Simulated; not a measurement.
**CHGaN+ (triplet): one geometry, many settings**

Aim: run CHGaN+ (triplet) at one geometry under a spread of methods and options, and see what each costs and gives.

Computed with an electronic-structure code, Gaussian basis. Level: the settings change from run to run.

19 further runs of the same task are left out: 6 that didn't finish, 13 set aside as unsound or not needed.

### 1 What is computed

The geometry is a PBE0/def2-TZVP stationary point (not a proven minimum) of the parent state, kept for this charge and spin. No spin-orbit coupling is included. The filled d shell of Ga may be among the frozen orbitals whatever the setting's name suggests; the logs give the count.

4 atoms, charge 1, spin multiplicity 3.

Atoms are counted from 1 here; the program's logs count them from 0.

Bond lengths: Ga1–C2 1.835 Å, C2–N3 1.210 Å, N3–H4 1.011 Å. Angles: Ga1–C2–N3 173.7°, C2–N3–H4 130.3°.

### 2 HF/STO-3G

File in.yaml:

```yaml
crystal:
  periodic: [false, false, false]
  atoms:
    - {symbol: Ga, position_ang: [0.000000, -0.120036, 2.160747]}
    - {symbol: C, position_ang: [0.000004, -0.109565, 0.325504]}
    - {symbol: N, position_ang: [-0.000001, -0.234964, -0.877884]}
    - {symbol: H, position_ang: [-0.000002, 0.464565, -1.608367]}
basis:
  gaussian: {orbitals: STO-3G, fitting: {mean_field: def2-universal-jkfit}}
total_charge: 1
magnetization: {spin_polarized: false, initial_magnetization: 2}
hamiltonian: {xc: hf}
output: {forces: true, orbitals: {seedname: orbitals}}
```

Started as:

```console
$ dft run in.yaml --threads 1 --pin off --events-out ev --progress --plain --max-ram 2393MiB
```

What it wrote (excerpt; [...] marks lines left out):

```text
Functional definition: HF
  name "HF"
  cite "Fock, Z. Phys. 61, 126 (1930) doi:10.1007/BF01340294"
  parent pbe
[...]
436 factors; integrals over basis functions are off by at most 1.6e-2 eV
[...]
mean field -54216.72583205 eV, -1992.4279249111 hartree, gradient 3.4e-6 eV, S^2 2.000000; 6 other end points of the search recorded, 0 dependent functions left out
[...]
reference -54216.72583205 eV, -1992.4279249111 hartree; 23, 21 occupied and 6, 8 virtual orbitals, 436 factors
Total energy: -54216.72583205 eV, -1992.4279249111 hartree
Atom 0 at     0.000000    -0.120036     2.160747 Å, force     0.000001    -0.039481     2.045287 eV/Å
Atom 1 at     0.000004    -0.109565     0.325504 Å, force    -0.000022    -0.921413    -4.890069 eV/Å
Atom 2 at    -0.000001    -0.234964    -0.877884 Å, force     0.000025    -0.013334     5.078132 eV/Å
Atom 3 at    -0.000002     0.464565    -1.608367 Å, force    -0.000004     0.974228    -2.233350 eV/Å
Dipole moment:     0.000002     0.277553    -0.897604 e Å
```

Run time: 2.6 s. Hardware: 1 thread of Arm Neoverse V1, shared host.

### 3 CCSD on UHF/cc-pVDZ

File in.yaml:

```yaml
crystal:
  periodic: [false, false, false]
  atoms:
    - {symbol: Ga, position_ang: [0.000000, -0.120036, 2.160747]}
    - {symbol: C, position_ang: [0.000004, -0.109565, 0.325504]}
    - {symbol: N, position_ang: [-0.000001, -0.234964, -0.877884]}
    - {symbol: H, position_ang: [-0.000002, 0.464565, -1.608367]}
basis:
  gaussian: {orbitals: cc-pVDZ}
total_charge: 1
magnetization: {spin_polarized: true, initial_magnetization: 2}
correlation: {method: ccsd, electrons: outside_noble_gas}
```

The command is unchanged.

What it wrote (excerpt; [...] marks lines left out):

```text
Functional definition: HF
  name "HF"
  cite "Fock, Z. Phys. 61, 126 (1930) doi:10.1007/BF01340294"
  parent pbe
[...]
638 factors; integrals over basis functions are off by at most 1.5e-3 eV
[...]
mean field -54851.89539475 eV, -2015.7699758070 hartree, gradient 5.1e-6 eV, S^2 2.092817; 10 other end points of the search recorded, 0 dependent functions left out
determinant -54851.89539475 eV, -2015.7699758070 hartree, with singles and doubles -54860.51512112 eV, -2016.0867449084 hartree
determinant -54851.39195517 eV, -2015.7514747435 hartree, with singles and doubles -54859.97007682 eV, -2016.0667148998 hartree
determinant -54848.45778083 eV, -2015.6436458255 hartree, with singles and doubles -54856.20609970 eV, -2015.9283912921 hartree
determinant -54851.89539475 eV, -2015.7699758070 hartree, with singles and doubles -54860.51775748 eV, -2016.0868417930 hartree
determinant -54851.39195517 eV, -2015.7514747435 hartree, with singles and doubles -54859.97392152 eV, -2016.0668561901 hartree
16 core orbitals not correlated: weight in the atoms' cores, before any rotation towards them, 0.970 or more for the frozen orbitals, at most 0.029 for the correlated occupied ones
reference -54851.89539475 eV, -2015.7699758070 hartree; 7, 5 occupied and 37, 39 virtual orbitals, 638 factors
second order -7.99548647 eV of doubles, -0.00000000 eV of singles
cycle   1  -8.62236239 eV  change    3.4e-7 eV  update   2.0e-6
Total energy: -54860.51775714 eV, -2016.0868417804 hartree
```

Wall time 15 s (1 thread of Arm Neoverse V1, shared host).

From the report: ⟨S²⟩ of the determinant 2.093 (pure triplet: 2.00); correlation -8.6224 eV; T1 0.041; largest double amplitude 0.08.

### 4 CISD/cc-pVDZ

in.yaml: that of step 3 with these lines changed.

```diff
@@ -10,3 +10,4 @@
 total_charge: 1
-magnetization: {spin_polarized: true, initial_magnetization: 2}
-correlation: {method: ccsd, electrons: outside_noble_gas}
+magnetization: {spin_polarized: false, initial_magnetization: 2}
+correlation: {active_space: {ras: {orbitals: [5, 2, 37], electrons: 12, max_holes: 2, max_particles: 2}, fixed_orbitals: true}}
+accuracy: high
```

Same command.

What it wrote:

```text
Functional definition: HF
  name "HF"
  cite "Fock, Z. Phys. 61, 126 (1930) doi:10.1007/BF01340294"
  parent pbe
  exchange = exact_x
  correlation = 0
1233 factors; integrals over basis functions are off by at most 4.5e-9 eV
mean field evaluation 1: about -54844.9183 eV, gradient 4.5e1 eV
mean field evaluation 2: about -54844.9247 eV, gradient 4.5e1 eV
mean field evaluation 4: about -54850.6302 eV, gradient 1.5e1 eV
mean field evaluation 8: about -54851.7863 eV, gradient 9.1e-1 eV
mean field evaluation 16: about -54851.7955 eV, gradient 4.5e-8 eV
mean field evaluation 32: about -54851.2410 eV, gradient 9.8e-5 eV
mean field evaluation 64: about -54850.6215 eV, gradient 1.5e1 eV
mean field -54851.79545783 eV, -2015.7663031929 hartree, gradient 4.5e-8 eV, S^2 2.000000; 6 other end points of the search recorded, 0 dependent functions left out
reference -54851.79545783 eV, -2015.7663031929 hartree; 23, 21 occupied and 37, 39 virtual orbitals, 1233 factors
state -54859.67236793 eV, -2016.0557742999 hartree
Total energy: -54859.67236793 eV, -2016.0557742999 hartree
```

Run time: 8 s. Hardware: 1 thread of Arm Neoverse V1, shared host.

From the report: 300,156 determinants.

### 5 CCSD on ROHF/cc-pVDZ

in.yaml: that of step 4 with these lines changed.

```diff
@@ -11,3 +11,3 @@
 magnetization: {spin_polarized: false, initial_magnetization: 2}
-correlation: {active_space: {ras: {orbitals: [5, 2, 37], electrons: 12, max_holes: 2, max_particles: 2}, fixed_orbitals: true}}
-accuracy: high
+correlation: {method: ccsd, electrons: outside_noble_gas}
+output: {forces: true}
```

The command is unchanged.

What it wrote (excerpt; [...] marks lines left out):

```text
Functional definition: HF
  name "HF"
  cite "Fock, Z. Phys. 61, 126 (1930) doi:10.1007/BF01340294"
  parent pbe
[...]
638 factors; integrals over basis functions are off by at most 1.5e-3 eV
[...]
mean field -54851.79534214 eV, -2015.7662989415 hartree, gradient 2.6e-6 eV, S^2 2.000000; 7 other end points of the search recorded, 0 dependent functions left out
[...]
determinant -54851.79534214 eV, -2015.7662989415 hartree, with singles and doubles -54860.49676143 eV, -2016.0860702021 hartree
determinant -54851.24085478 eV, -2015.7459219066 hartree, with singles and doubles -54859.95355675 eV, -2016.0661077984 hartree
determinant -54848.62077452 eV, -2015.6496357333 hartree, with singles and doubles -54856.62919403 eV, -2015.9439397218 hartree
determinant -54851.79534214 eV, -2015.7662989415 hartree, with singles and doubles -54860.49704003 eV, -2016.0860804407 hartree
[...]
16 core orbitals not correlated: weight in the atoms' cores, before any rotation towards them, 0.959 or more for the frozen orbitals, at most 0.040 for the correlated occupied ones
reference -54851.79534214 eV, -2015.7662989415 hartree; 7, 5 occupied and 37, 39 virtual orbitals, 638 factors
second order -8.25609908 eV of doubles, -0.03401602 eV of singles
cycle   1  -8.70169729 eV  change    6.0e-7 eV  update   2.4e-6
[...]
cycle   5  -8.70169524 eV  change   -1.4e-7 eV  update   1.1e-7
[...]
Total energy: -54860.49703739 eV, -2016.0860803435 hartree
Atom 0 at     0.000000    -0.120036     2.160747 Å, force    -0.000000    -0.052526     1.879290 eV/Å
Atom 1 at     0.000004    -0.109565     0.325504 Å, force    -0.000008    -0.098858    -2.428935 eV/Å
Atom 2 at    -0.000001    -0.234964    -0.877884 Å, force     0.000008    -0.272304     1.263650 eV/Å
Atom 3 at    -0.000002     0.464565    -1.608367 Å, force     0.000000     0.423688    -0.714005 eV/Å
Dipole moment:    -0.000001     0.234988    -0.113008 e Å
```

Run time: 17 s. Hardware: 1 thread of Arm Neoverse V1, shared host.

From the report: correlation -8.7017 eV; T1 0.029; largest double amplitude 0.08.

### 6 BCCD(T) on ROHF/cc-pVDZ

in.yaml: that of step 5 with these lines changed.

```diff
@@ -11,3 +11,3 @@
 magnetization: {spin_polarized: false, initial_magnetization: 2}
-correlation: {method: ccsd, electrons: outside_noble_gas}
-output: {forces: true}
+correlation: {method: bccd_t, electrons: outside_noble_gas}
+accuracy: high
```

Same command.

What it wrote (excerpt; [...] marks lines left out):

```text
Functional definition: HF
  name "HF"
  cite "Fock, Z. Phys. 61, 126 (1930) doi:10.1007/BF01340294"
  parent pbe
[...]
1233 factors; integrals over basis functions are off by at most 4.5e-9 eV
[...]
mean field -54851.79545783 eV, -2015.7663031929 hartree, gradient 4.5e-8 eV, S^2 2.000000; 7 other end points of the search recorded, 0 dependent functions left out
[...]
determinant -54851.79545783 eV, -2015.7663031929 hartree, with singles and doubles -54860.49687767 eV, -2016.0860744739 hartree
determinant -54851.24096991 eV, -2015.7459261376 hartree, with singles and doubles -54859.95367041 eV, -2016.0661119755 hartree
determinant -54848.62089739 eV, -2015.6496402487 hartree, with singles and doubles -54856.62931843 eV, -2015.9439442935 hartree
determinant -54851.79545783 eV, -2015.7663031929 hartree, with singles and doubles -54860.49715600 eV, -2016.0860847025 hartree
determinant -54851.24096991 eV, -2015.7459261376 hartree, with singles and doubles -54859.95350159 eV, -2016.0661057712 hartree
16 core orbitals not correlated: weight in the atoms' cores, before any rotation towards them, 0.959 or more for the frozen orbitals, at most 0.040 for the correlated occupied ones
reference -54851.79545783 eV, -2015.7663031929 hartree; 7, 5 occupied and 37, 39 virtual orbitals, 1233 factors
second order -8.25611239 eV of doubles, -0.03401628 eV of singles
cycle   1  -8.66310758 eV  change    3.9e-2 eV  update   1.7e-2
[...]
cycle  24  -8.67232480 eV  change   1.6e-10 eV  update  9.8e-10
perturbative correction -0.42561188 eV, -0.0156409481 hartree
Total energy: -54860.89339451 eV, -2016.1006461992 hartree
```

Run time: 24 s. Hardware: 1 thread of Arm Neoverse V1, shared host; peak memory 0.3 GiB.

From the report: correlation -9.0979 eV; largest double amplitude 0.08.

### 7 BCCD(T) on ROHF/STO-3G

in.yaml: that of step 6 with these lines changed.

```diff
@@ -8,6 +8,5 @@
 basis:
-  gaussian: {orbitals: cc-pVDZ}
+  gaussian: {orbitals: STO-3G}
 total_charge: 1
 magnetization: {spin_polarized: false, initial_magnetization: 2}
-correlation: {method: bccd_t, electrons: outside_noble_gas}
-accuracy: high
+correlation: {method: bccd_t, electrons: all}
```

Same command.

What it wrote (excerpt; [...] marks lines left out):

```text
Functional definition: HF
  name "HF"
  cite "Fock, Z. Phys. 61, 126 (1930) doi:10.1007/BF01340294"
  parent pbe
[...]
324 factors; integrals over basis functions are off by at most 2.8e-5 eV
[...]
mean field -54216.71385137 eV, -1992.4274846292 hartree, gradient 5.2e-6 eV, S^2 2.000000; 14 other end points of the search recorded, 0 dependent functions left out
[...]
determinant -54216.71385137 eV, -1992.4274846292 hartree, with singles and doubles -54222.07934094 eV, -1992.6246627343 hartree
determinant -54213.71399636 eV, -1992.3172419912 hartree, with singles and doubles -54218.98397740 eV, -1992.5109102223 hartree
reference -54216.71385137 eV, -1992.4274846292 hartree; 23, 21 occupied and 6, 8 virtual orbitals, 324 factors
second order -4.75558781 eV of doubles, -0.01248782 eV of singles
cycle   1  -5.34949782 eV  change    1.6e-2 eV  update   2.9e-2
[...]
cycle  27  -5.34822312 eV  change    6.2e-7 eV  update   4.7e-5
perturbative correction -0.17210465 eV, -0.0063247293 hartree
Total energy: -54222.23417914 eV, -1992.6303529330 hartree
```

It took 8 s on 1 thread of Arm Neoverse V1, shared host.

From the report: correlation -5.5203 eV; largest double amplitude 0.13.

### 8 CASCI(6,5)/STO-3G

in.yaml: that of step 7 with these lines changed.

```diff
@@ -11,2 +11,2 @@
 magnetization: {spin_polarized: false, initial_magnetization: 2}
-correlation: {method: bccd_t, electrons: all}
+correlation: {active_space: {window: {electrons: 6, orbitals: 5}, fixed_orbitals: true, states: [{multiplicity: 3, weights: [0.5, 1]}]}}
```

The command is unchanged.

What it wrote (excerpt; [...] marks lines left out):

```text
Functional definition: HF
  name "HF"
  cite "Fock, Z. Phys. 61, 126 (1930) doi:10.1007/BF01340294"
  parent pbe
[...]
413 factors; integrals over basis functions are off by at most 5.7e-8 eV
[...]
mean field -54216.71390508 eV, -1992.4274866031 hartree, gradient 5.0e-6 eV, S^2 2.000000; 13 other end points of the search recorded, 0 dependent functions left out
reference -54216.71390508 eV, -1992.4274866031 hartree; 23, 21 occupied and 6, 8 virtual orbitals, 413 factors
state -54216.98167096 eV, -1992.4373268178 hartree
state -54216.18723541 eV, -1992.4081318498 hartree
Total energy: -54216.45204726 eV, -1992.4178635058 hartree
```

It took 1.8 s on 1 thread of Arm Neoverse V1, shared host.

From the report: 100 determinants; active occupations (of the averaged states) 2.00, 1.95, 1.00, 0.68, 0.37.

### 9 MP2 on ROHF/cc-pVDZ

in.yaml: that of step 8 with these lines changed.

```diff
@@ -8,5 +8,6 @@
 basis:
-  gaussian: {orbitals: STO-3G}
+  gaussian: {orbitals: cc-pVDZ}
 total_charge: 1
 magnetization: {spin_polarized: false, initial_magnetization: 2}
-correlation: {active_space: {window: {electrons: 6, orbitals: 5}, fixed_orbitals: true, states: [{multiplicity: 3, weights: [0.5, 1]}]}}
+correlation: {method: mp2, electrons: outside_noble_gas}
+output: {forces: true}
```

Launched as before.

What it wrote (excerpt; [...] marks lines left out):

```text
Functional definition: HF
  name "HF"
  cite "Fock, Z. Phys. 61, 126 (1930) doi:10.1007/BF01340294"
  parent pbe
[...]
638 factors; integrals over basis functions are off by at most 1.5e-3 eV
[...]
mean field -54851.79534214 eV, -2015.7662989415 hartree, gradient 2.6e-6 eV, S^2 2.000000; 6 other end points of the search recorded, 0 dependent functions left out
[...]
16 core orbitals not correlated: weight in the atoms' cores, before any rotation towards them, 0.959 or more for the frozen orbitals, at most 0.040 for the correlated occupied ones
reference -54851.79534214 eV, -2015.7662989415 hartree; 7, 5 occupied and 37, 39 virtual orbitals, 638 factors
second order -8.25609908 eV of doubles, -0.03401602 eV of singles
[...]
Total energy: -54860.08545724 eV, -2016.0709550519 hartree
Atom 0 at     0.000000    -0.120036     2.160747 Å, force     0.000000    -0.067814     1.781758 eV/Å
Atom 1 at     0.000004    -0.109565     0.325504 Å, force    -0.000007    -0.191072    -2.006528 eV/Å
Atom 2 at    -0.000001    -0.234964    -0.877884 Å, force     0.000008    -0.084686     1.139853 eV/Å
Atom 3 at    -0.000002     0.464565    -1.608367 Å, force    -0.000001     0.343572    -0.915083 eV/Å
Dipole moment:    -0.000001     0.226740    -0.129336 e Å
```

It took 7.5 s on 1 thread of Arm Neoverse V1, shared host.

### 10 CCSD on UHF/cc-pVDZ

in.yaml: that of step 9 with these lines changed.

```diff
@@ -10,4 +10,3 @@
 total_charge: 1
-magnetization: {spin_polarized: false, initial_magnetization: 2}
-correlation: {method: mp2, electrons: outside_noble_gas}
-output: {forces: true}
+magnetization: {spin_polarized: true, initial_magnetization: 2}
+correlation: {method: ccsd, electrons: valence}
```

Same command.

What it wrote (excerpt; [...] marks lines left out):

```text
Functional definition: HF
  name "HF"
  cite "Fock, Z. Phys. 61, 126 (1930) doi:10.1007/BF01340294"
  parent pbe
[...]
638 factors; integrals over basis functions are off by at most 1.5e-3 eV
[...]
mean field -54851.89539475 eV, -2015.7699758070 hartree, gradient 5.1e-6 eV, S^2 2.092817; 10 other end points of the search recorded, 0 dependent functions left out
determinant -54851.89539475 eV, -2015.7699758070 hartree, with singles and doubles -54860.99380288 eV, -2016.1043361385 hartree
determinant -54851.39195517 eV, -2015.7514747435 hartree, with singles and doubles -54860.45354918 eV, -2016.0844821812 hartree
determinant -54848.45778083 eV, -2015.6436458255 hartree, with singles and doubles -54856.73505416 eV, -2015.9478300100 hartree
determinant -54851.89539475 eV, -2015.7699758070 hartree, with singles and doubles -54860.99637926 eV, -2016.1044308187 hartree
determinant -54851.39195517 eV, -2015.7514747435 hartree, with singles and doubles -54860.45718094 eV, -2016.0846156461 hartree
11 core orbitals not correlated: weight in the atoms' cores, before any rotation towards them, 1.000 or more for the frozen orbitals, at most 0.000 for the correlated occupied ones
reference -54851.89539475 eV, -2015.7699758070 hartree; 12, 10 occupied and 37, 39 virtual orbitals, 638 factors
second order -8.45504289 eV of doubles, -0.00000000 eV of singles
cycle   1  -9.10098444 eV  change    6.3e-8 eV  update   2.2e-6
Total energy: -54860.99637919 eV, -2016.1044308164 hartree
```

Run time: 22 s. Hardware: 1 thread of Arm Neoverse V1, shared host.

From the report: ⟨S²⟩ of the determinant 2.093 (pure triplet: 2.00); correlation -9.1010 eV; T1 0.031; largest double amplitude 0.08.

### 11 All runs side by side

Where basis and cores are those of an earlier UCCSDT(Q)/cc-pVDZ run (-54860.9748 eV), and the state is the same kind, the miss against it is given.

```csv
level,correlated,functions,energy (eV),from UCCSDT(Q) (meV),time
HF/STO-3G,,29,-54216.7258,,2.6 s
CCSD on UHF/cc-pVDZ,outside noble gas,60,-54860.5178,457.1,15 s
CISD/cc-pVDZ,outside noble gas,60,-54859.6724,1302.4,8 s
CCSD on ROHF/cc-pVDZ,outside noble gas,60,-54860.4970,477.8,17 s
BCCD(T) on ROHF/cc-pVDZ,outside noble gas,60,-54860.8934,81.4,24 s
BCCD(T) on ROHF/STO-3G,all,29,-54222.2342,,8 s
"CASCI(6,5)/STO-3G (mean of several states)",,29,-54216.4520,,1.8 s
MP2 on ROHF/cc-pVDZ,outside noble gas,60,-54860.0855,889.4,7.5 s
CCSD on UHF/cc-pVDZ,valence,60,-54860.9964,,22 s
```

### 12 What came out

```
quantity                                              value
    runs                                                  9
quickest  CASCI(6,5)/STO-3G (mean of several states), 1.8 s
 slowest                      BCCD(T) on ROHF/cc-pVDZ, 24 s
```

**Reading.** Total energies in different bases, with other cores or another treatment of relativity can't be set against each other. BCCD(T) on ROHF/cc-pVDZ took 13 times as long as CASCI(6,5)/STO-3G (mean of several states); the jobs differ in more than the method. Among the correlated runs with a miss given, it spans +81 to +1302 meV.
